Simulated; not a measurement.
# Y3PbC (Pm-3m): convergence test of the k-point mesh, by script

Wanted for Y3PbC (Pm-3m): a convergence test of the k-point mesh.

Computed with the Python package of the program. Level of theory: DFT PBE, plane waves, PAW.

### Step 1. The structure

The structure is cubic, space group Pm-3m (No. 221). Conventional cell: a = 4.910 Å, b = 4.910 Å, c = 4.910 Å, α = 90.00°, β = 90.00°, γ = 90.00°. Around Y (site symmetry 4/mmm) lie 2 C at 2.45 Å. Pb (site symmetry m-3m) is surrounded by 12 Y at 3.47 Å. C (site symmetry m-3m) is surrounded by 6 Y at 2.45 Å.

The script holds or builds the structure itself.

### Step 2. The script

The input, run_kconv.py:

```python
"""Convergence of Y3PbC with the k-point mesh."""

import warnings

import dft as az
import matplotlib.pyplot as plt

warnings.simplefilter("ignore", az.DeckWarning)

xtal = (
    az.Lattice.cubic(4.9095349)
    .space_group(221)
    .atom("Y", (0.5, 0.0, 0.5))
    .atom("Pb", (0.0, 0.0, 0.0))
    .atom("C", (0.5, 0.5, 0.5))
)

setup = (
    xtal.calculation()
    .pseudopotentials("paw")
    .functional("pbe")
    .occupations("fermi_dirac", width=0.15)
    .forces()
    .stress()
)

rows = []
for value in [(2, 2, 2), (3, 3, 3), (4, 4, 4), (5, 5, 5), (6, 6, 6)]:
    data = setup.kpoints(*value).run().report
    rows.append((value, data["free_energy_ev"] / len(data["lattice"]["sites"]), data["n_iterations"], sum(data["stress_gpa"][i][i] for i in range(3)) / 3, max(abs(f) for row in data["forces_ev_ang"] for f in row), data["n_kpoints"]))

print("        mesh   F/atom (eV)    iterations       P (GPa)  max force (eV/A)      k-points")
for row in rows:
    print(f"{str(row[0]):>12s}  {row[1]:12.5f}  {row[2]:12d}  {row[3]:12.3f}  {row[4]:16.4f}  {row[5]:12d}")

# the last row is the reference
for row in rows[:-1]:
    shift = 1000 * (row[1] - rows[-1][1])
    print(f"{row[0]}: {shift:+.2f} meV/atom" + ("  (within 2 meV)" if abs(shift) < 2 else ""))
plt.figure(figsize=(4.5, 3))
plt.plot([str(row[0]) for row in rows], [1000 * (row[1] - rows[-1][1]) for row in rows], "o-")
plt.xlabel("mesh")
plt.ylabel("F - F(last) (meV/atom)")
plt.tight_layout()
plt.savefig("kconv.png", dpi=100)
```

### Step 3. The calls as engine input

The package turns the script's settings into the engine's input (first run):

```yaml
crystal:
  lattice:
    bravais: cubic
    a: 4.9095349
  space_group: 221
  atoms:
    - { symbol: "Y", position: [0.5, 0.0, 0.5] }
    - { symbol: Pb, position: [0.0, 0.0, 0.0] }
    - { symbol: C, position: [0.5, 0.5, 0.5] }
kpoints:
  mp_grid:
    grid: [2, 2, 2]
hamiltonian:
  xc: pbe
  pseudopotentials:
    kind: paw
scf:
  occupations:
    method: fermi_dirac
    width: 0.15
output:
  forces: true
  stress: true
```

### Step 4. Launch

On the command line:

```
> python run_kconv.py
```

Output:

```text
        mesh   F/atom (eV)    iterations       P (GPa)  max force (eV/A)      k-points
   (2, 2, 2)   -4741.16211             7         0.276            0.0000             4
   (3, 3, 3)   -4741.27791             6         0.267            0.0000             4
   (4, 4, 4)   -4741.27958             6         0.520            0.0000            10
   (5, 5, 5)   -4741.27828             6         0.561            0.0000            10
   (6, 6, 6)   -4741.27763             6         0.548            0.0000            20
(2, 2, 2): +115.52 meV/atom
(3, 3, 3): -0.28 meV/atom  (within 2 meV)
(4, 4, 4): -1.96 meV/atom  (within 2 meV)
(5, 5, 5): -0.65 meV/atom  (within 2 meV)
```

Run time: 11 s. Hardware: 1 thread, shared host.

### Step 5. What changed from run to run

The engine's inputs for some of the other runs:

Run 3, against run 1:

```diff
@@ -12 +12 @@
-    grid: [2, 2, 2]
+    grid: [4, 4, 4]
```

Run 4, against run 1:

```diff
@@ -12 +12 @@
-    grid: [2, 2, 2]
+    grid: [5, 5, 5]
```

Run 5, against run 1:

```diff
@@ -12 +12 @@
-    grid: [2, 2, 2]
+    grid: [6, 6, 6]
```

Lines on the test bed's own set-up are left out of the output.

### Step 6. What each run gave

From the records of these 5 runs:

```csv
run,k mesh,energy from run 5 (meV/atom),pressure (GPa),SCF cycles,CPU time (s)
1,"[2, 2, 2]",115.52,0.28,7,1.1
2,"[3, 3, 3]",-0.28,0.27,6,1
3,"[4, 4, 4]",-1.96,0.52,6,2
4,"[5, 5, 5]",-0.65,0.56,6,1.9
5,"[6, 6, 6]",0.00,0.55,6,3.5
```

Energies are free energies F = E - TS of the smeared occupations. 

### Step 7. Results

| quantity | value |
| --- | --- |
| runs compared | 5 |
| last run but one, from the last | -0.65 meV/atom |
| within 5 meV/atom of the last run from | [3, 3, 3] |

In words: From 3×3×3 on it stays within 2 meV an atom of the value at 6×6×6; the first row (2×2×2) is off by 115.5 meV and the last but one by 0.65 meV. This holds for F at a smearing of 0.15 eV; a narrower one needs a denser mesh. It goes up and down, since the sum over k-points isn't variational. The pressure moves from 0.28 to 0.55 GPa. Caveats:
- A Fermi-Dirac width this large means warm electrons, whose thermal share enters the free energy.
- Forces vanish by symmetry here and test nothing.
- Pressure is positive in compression.
- Spin-orbit coupling, which matters for elements this heavy, is left out.
- The structure comes from a database of computed cells and needn't be a stable or known phase.
- Shifts are counted from the finest mesh, which is itself no proven limit.
